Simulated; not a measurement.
# C3H7Si radical: one molecule under many settings, part 2 of 2

Gaussian basis; the settings change from run to run. Earlier steps stand in the parts before.

## 7. BHLYP/def2-mTZVPP

Options: charge +1, multiplicity 1, D3(BJ) dispersion, high accuracy.

Contents of in.yaml:

```yaml
crystal:
  periodic: [false, false, false]
  atoms:
    - {symbol: C, position_ang: [0.862510, 1.900400, -0.586122]}
    - {symbol: C, position_ang: [-0.013707, 1.435104, 0.256102]}
    - {symbol: Si, position_ang: [0.003409, -0.357122, 0.822495]}
    - {symbol: C, position_ang: [-0.294873, -1.516717, -0.611034]}
    - {symbol: H, position_ang: [1.116793, 2.821740, -1.092669]}
    - {symbol: H, position_ang: [-0.797023, 2.097808, 0.645915]}
    - {symbol: H, position_ang: [1.311933, -0.662017, 1.461379]}
    - {symbol: H, position_ang: [-1.062184, -0.515758, 1.851173]}
    - {symbol: H, position_ang: [-1.266614, -1.324083, -1.070954]}
    - {symbol: H, position_ang: [0.475092, -1.377973, -1.373432]}
    - {symbol: H, position_ang: [-0.270034, -2.558382, -0.282252]}
basis:
  gaussian: {orbitals: def2-mTZVPP}
total_charge: 1
hamiltonian: {xc: {name: BHLYP}, dispersion: d3bj}
accuracy: high
output: {forces: true}
```

The run is started by

```
$ dft run in.yaml --threads 4 --pin off --events-out ev --progress --plain --max-ram 10444MiB
```

What it wrote, cut to the lines that bear on the results:

```text
Functional definition: BHLYP
  name "BHLYP"
  cite "Becke, J. Chem. Phys. 98, 1372 (1993) doi:10.1063/1.464304"
  cite "Becke, Phys. Rev. A 38, 3098 (1988) doi:10.1103/PhysRevA.38.3098"
  cite "Lee, Yang & Parr, Phys. Rev. B 37, 785 (1988) doi:10.1103/PhysRevB.37.785"
[...]
2620 factors; integrals over basis functions are off by at most 1.6e-8 eV
[...]
mean field -11090.53997064 eV, -407.5698264831 hartree, gradient 1.7e-8 eV, S^2 0.000000; 0 other end points of the search recorded, 0 dependent functions left out
[...]
reference -11090.54000119 eV, -407.5698276057 hartree; 19, 19 occupied and 100, 100 virtual orbitals, 2620 factors
Total energy: -11090.84572357 eV, -407.5810626960 hartree
Atom 0 at     0.862510     1.900400    -0.586122 Å, force    -5.946445     1.384343     4.165105 eV/Å
Atom 1 at    -0.013707     1.435104     0.256102 Å, force     4.240513     1.033034    -3.642720 eV/Å
Atom 2 at     0.003409    -0.357122     0.822495 Å, force    -0.237973    -3.172857     1.396439 eV/Å
Atom 3 at    -0.294873    -1.516717    -0.611034 Å, force    -0.048345     0.576641    -0.411618 eV/Å
Atom 4 at     1.116793     2.821740    -1.092669 Å, force     1.704978    -0.980244    -0.963186 eV/Å
Atom 5 at    -0.797023     2.097808     0.645915 Å, force     0.187939     0.056203    -0.189228 eV/Å
Atom 6 at     1.311933    -0.662017     1.461379 Å, force    -0.244256     0.550536    -0.269260 eV/Å
Atom 7 at    -1.062184    -0.515758     1.851173 Å, force     0.272015     0.499075    -0.352935 eV/Å
Atom 8 at    -1.266614    -1.324083    -1.070954 Å, force     0.222787    -0.128031     0.063827 eV/Å
Atom 9 at     0.475092    -1.377973    -1.373432 Å, force    -0.174884    -0.146906     0.101483 eV/Å
Atom 10 at    -0.270034    -2.558382    -0.282252 Å, force     0.023671     0.328207     0.102093 eV/Å
Dipole moment:     0.213451     1.097642    -0.340107 e Å
```

It took 3.3 s on 4 threads of Intel Xeon Platinum 8488C, shared host; peak memory 0.49 GiB.

Largest force 7.391 eV/Å.

## 8. B3LYP5/cc-pVDZ

Set apart from the defaults: coordinates scaled by 1.25, high accuracy.

Contents of in.yaml:

```yaml
crystal:
  periodic: [false, false, false]
  atoms:
    - {symbol: C, position_ang: [1.078138, 2.375500, -0.732652]}
    - {symbol: C, position_ang: [-0.017134, 1.793880, 0.320127]}
    - {symbol: Si, position_ang: [0.004261, -0.446402, 1.028119]}
    - {symbol: C, position_ang: [-0.368592, -1.895897, -0.763792]}
    - {symbol: H, position_ang: [1.395991, 3.527175, -1.365837]}
    - {symbol: H, position_ang: [-0.996279, 2.622260, 0.807393]}
    - {symbol: H, position_ang: [1.639916, -0.827521, 1.826724]}
    - {symbol: H, position_ang: [-1.327730, -0.644697, 2.313966]}
    - {symbol: H, position_ang: [-1.583268, -1.655104, -1.338692]}
    - {symbol: H, position_ang: [0.593864, -1.722466, -1.716790]}
    - {symbol: H, position_ang: [-0.337543, -3.197977, -0.352815]}
basis:
  gaussian: {orbitals: cc-pVDZ}
magnetization: {spin_polarized: true, initial_magnetization: 1}
hamiltonian: {xc: {name: B3LYP5}}
accuracy: high
output: {forces: true}
```

Same command.

What it wrote, cut to the lines that bear on the results:

```text
Functional definition: B3LYP5
  name "B3LYP5"
  cite "Stephens, Devlin, Chabalowski & Frisch, J. Phys. Chem. 98, 11623 (1994) doi:10.1021/j100096a001"
  cite "Becke, Phys. Rev. A 38, 3098 (1988) doi:10.1103/PhysRevA.38.3098"
  cite "Lee, Yang & Parr, Phys. Rev. B 37, 785 (1988) doi:10.1103/PhysRevB.37.785"
  cite "Vosko, Wilk & Nusair, Can. J. Phys. 58, 1200 (1980) doi:10.1139/p80-159"
[...]
2238 factors; integrals over basis functions are off by at most 6.4e-9 eV
[...]
mean field -11087.98051935 eV, -407.4757683829 hartree, gradient 1.7e-8 eV, S^2 0.913736; 2 other end points of the search recorded, 0 dependent functions left out
[...]
reference -11087.98057407 eV, -407.4757703939 hartree; 20, 19 occupied and 75, 76 virtual orbitals, 2238 factors
Total energy: -11087.98057407 eV, -407.4757703939 hartree
Atom 0 at     1.078138     2.375500    -0.732652 Å, force    -4.070677     0.270302     3.081903 eV/Å
Atom 1 at    -0.017134     1.793880     0.320127 Å, force     2.211442     2.621045    -2.641120 eV/Å
Atom 2 at     0.004261    -0.446402     1.028119 Å, force     0.074542     0.111984    -0.036930 eV/Å
Atom 3 at    -0.368592    -1.895897    -0.763792 Å, force    -0.236605    -0.962448    -1.360966 eV/Å
Atom 4 at     1.395991     3.527175    -1.365837 Å, force    -1.271477    -3.488646     2.169722 eV/Å
Atom 5 at    -0.996279     2.622260     0.807393 Å, force     3.060064    -2.494723    -1.567417 eV/Å
Atom 6 at     1.639916    -0.827521     1.826724 Å, force    -2.619010     0.624137    -1.311665 eV/Å
Atom 7 at    -1.327730    -0.644697     2.313966 Å, force     2.111736     0.376208    -2.092121 eV/Å
Atom 8 at    -1.583268    -1.655104    -1.338692 Å, force     3.873303    -0.715626     1.891591 eV/Å
Atom 9 at     0.593864    -1.722466    -1.716790 Å, force    -3.050192    -0.507419     3.088190 eV/Å
Atom 10 at    -0.337543    -3.197977    -0.352815 Å, force    -0.083125     4.165187    -1.221189 eV/Å
Dipole moment:    -0.092504    -0.021668    -0.070616 e Å
```

It took 5 s on 4 threads of Intel Xeon Platinum 8488C, shared host; peak memory 0.54 GiB.

Largest force 5.113 eV/Å, dipole 0.57 D, ⟨S²⟩ 0.914. The spin excess of 0.16 shows a contaminated determinant.

## 9. PBEsol/ANO-RCC-VTZP

Set apart from the defaults: restricted open-shell orbitals, atoms shaken by 0.08 Å, high accuracy, the search for lower states set to off.

Contents of in.yaml:

```yaml
crystal:
  periodic: [false, false, false]
  atoms:
    - {symbol: C, position_ang: [0.960032, 2.013320, -0.564243]}
    - {symbol: C, position_ang: [0.161124, 1.484889, 0.343042]}
    - {symbol: Si, position_ang: [-0.002985, -0.397106, 0.771086]}
    - {symbol: C, position_ang: [-0.283081, -1.638388, -0.638604]}
    - {symbol: H, position_ang: [1.183960, 2.788256, -1.024480]}
    - {symbol: H, position_ang: [-0.742034, 2.166938, 0.647377]}
    - {symbol: H, position_ang: [1.248061, -0.534028, 1.508185]}
    - {symbol: H, position_ang: [-1.062121, -0.523203, 1.723177]}
    - {symbol: H, position_ang: [-1.389000, -1.399917, -0.938056]}
    - {symbol: H, position_ang: [0.655192, -1.438726, -1.467370]}
    - {symbol: H, position_ang: [-0.361358, -2.659915, -0.189711]}
basis:
  gaussian: {orbitals: ANO-RCC-VTZP}
magnetization: {spin_polarized: false, initial_magnetization: 1}
hamiltonian: {xc: {name: PBEsol}}
accuracy: high
scf: {lower_state_search: off}
```

Launched as before.

What it wrote, cut to the lines that bear on the results:

```text
Functional definition: PBEsol
  name "PBEsol"
  cite "Perdew et al., Phys. Rev. Lett. 100, 136406 (2008) doi:10.1103/PhysRevLett.100.136406"
  cite "Perdew, Burke & Ernzerhof, Phys. Rev. Lett. 77, 3865 (1996) doi:10.1103/PhysRevLett.77.3865"
  parent pbesol
[...]
4234 factors; integrals over basis functions are off by at most 3.4e-9 eV
[...]
mean field -11080.20180610 eV, -407.1899059436 hartree, gradient 4.3e-8 eV, S^2 0.750000; 0 other end points of the search recorded, 0 dependent functions left out
reference -11080.20181455 eV, -407.1899062542 hartree; 20, 19 occupied and 202, 203 virtual orbitals, 4234 factors
Total energy: -11080.20181455 eV, -407.1899062542 hartree
Relativity: scalar
Checks for a lower state left out: stability, starts, cluster_reference, orbital_swaps, neighbouring_geometries, increment
```

It took 41 s on 4 threads of Intel Xeon Platinum 8488C, shared host; peak memory 1.2 GiB.

## 10. B3LYP/pcseg-2

Set apart from the defaults: coordinates scaled by 1.05, D3(BJ) with three-body dispersion.

Contents of in.yaml:

```yaml
crystal:
  periodic: [false, false, false]
  atoms:
    - {symbol: C, position_ang: [0.905636, 1.995420, -0.615428]}
    - {symbol: C, position_ang: [-0.014393, 1.506859, 0.268907]}
    - {symbol: Si, position_ang: [0.003579, -0.374978, 0.863620]}
    - {symbol: C, position_ang: [-0.309617, -1.592553, -0.641586]}
    - {symbol: H, position_ang: [1.172633, 2.962827, -1.147303]}
    - {symbol: H, position_ang: [-0.836874, 2.202698, 0.678210]}
    - {symbol: H, position_ang: [1.377530, -0.695117, 1.534448]}
    - {symbol: H, position_ang: [-1.115293, -0.541546, 1.943732]}
    - {symbol: H, position_ang: [-1.329945, -1.390287, -1.124502]}
    - {symbol: H, position_ang: [0.498846, -1.446871, -1.442104]}
    - {symbol: H, position_ang: [-0.283536, -2.686301, -0.296364]}
basis:
  gaussian: {orbitals: pcseg-2}
magnetization: {spin_polarized: true, initial_magnetization: 1}
hamiltonian: {xc: {name: B3LYP}, dispersion: d3bjatm}
output: {forces: true}
```

The command is unchanged.

What it wrote, cut to the lines that bear on the results:

```text
Functional definition: B3LYP
  name "B3LYP"
  cite "Stephens, Devlin, Chabalowski & Frisch, J. Phys. Chem. 98, 11623 (1994) doi:10.1021/j100096a001"
  cite "Becke, Phys. Rev. A 38, 3098 (1988) doi:10.1103/PhysRevA.38.3098"
  cite "Lee, Yang & Parr, Phys. Rev. B 37, 785 (1988) doi:10.1103/PhysRevB.37.785"
  cite "Vosko, Wilk & Nusair, Can. J. Phys. 58, 1200 (1980) doi:10.1139/p80-159"
[...]
1127 factors; their error is unknown
[...]
mean field -11102.15183835 eV, -407.9965547507 hartree, gradient 6.8e-5 eV, S^2 0.762745; 0 other end points of the search recorded, 0 dependent functions left out
[...]
reference -11102.15216591 eV, -407.9965667884 hartree; 20, 19 occupied and 202, 203 virtual orbitals, 1127 factors
Total energy: -11102.51797632 eV, -408.0100100729 hartree
Atom 0 at     0.905636     1.995420    -0.615428 Å, force    -1.938747     0.041074     1.501318 eV/Å
Atom 1 at    -0.014393     1.506859     0.268907 Å, force     1.221716     0.935288    -1.307846 eV/Å
Atom 2 at     0.003579    -0.374978     0.863620 Å, force    -0.004506     0.086216    -0.091557 eV/Å
Atom 3 at    -0.309617    -1.592553    -0.641586 Å, force    -0.039859    -0.188583    -0.301874 eV/Å
Atom 4 at     1.172633     2.962827    -1.147303 Å, force    -0.463483    -1.400593     0.833764 eV/Å
Atom 5 at    -0.836874     2.202698     0.678210 Å, force     1.168180    -0.964772    -0.590076 eV/Å
Atom 6 at     1.377530    -0.695117     1.534448 Å, force    -1.078162     0.254313    -0.550664 eV/Å
Atom 7 at    -1.115293    -0.541546     1.943732 Å, force     0.865806     0.152958    -0.868228 eV/Å
Atom 8 at    -1.329945    -1.390287    -1.124502 Å, force     1.447594    -0.273800     0.697437 eV/Å
Atom 9 at     0.498846    -1.446871    -1.442104 Å, force    -1.144820    -0.196663     1.145031 eV/Å
Atom 10 at    -0.283536    -2.686301    -0.296364 Å, force    -0.033719     1.554562    -0.467305 eV/Å
Dipole moment:    -0.103339     0.062603    -0.093243 e Å
```

Wall time 3.2 s (4 threads of Intel Xeon Platinum 8488C, shared host); peak memory 0.58 GiB.

Largest force 2.452 eV/Å, dipole 0.73 D, ⟨S²⟩ 0.763.

## 11. All runs side by side

| level | charge | multiplicity | geometry | functions | energy (eV) | time |
| --- | --- | --- | --- | --- | --- | --- |
| r2SCANh/cc-pVDZ | 0 | 2 | relaxed, point charge | 95 | -11097.853 | 1.8 s |
| wB97X-V/def2-TZVP | 0 | 2 | relaxed | 172 | -11099.371 | 25 s |
| rPW86-PBE/def2-TZVP | 0 | 2 | scaled | 172 | -11117.000 | 3.4 s |
| B2GP-PLYP/cc-pVTZ | 0 | 4 | relaxed | 222 | -11089.069 | 40 s |
| SPW92/def2-SVP | 1 | 1 | shaken | 95 | -11022.156 | 1.6 s |
| BHLYP/def2-mTZVPP | 1 | 1 | relaxed | 119 | -11090.846 | 3.3 s |
| B3LYP5/cc-pVDZ | 0 | 2 | scaled | 95 | -11087.981 | 5 s |
| PBEsol/ANO-RCC-VTZP | 0 | 2 | shaken | 222 | -11080.202 | 41 s |
| B3LYP/pcseg-2 | 0 | 2 | scaled | 222 | -11102.518 | 3.2 s |

## 12. Outcome

What follows sums up all 2 parts.

| quantity | value |
| --- | --- |
| runs | 9 |
| quickest | SPW92/def2-SVP, 1.6 s |
| slowest | PBEsol/ANO-RCC-VTZP, 41 s |

The runs differ in state or geometry as well as level, so their energies can't be set against each other. PBEsol/ANO-RCC-VTZP took 25 times as long as SPW92/def2-SVP. The jobs differ in tasks and options as well as level.
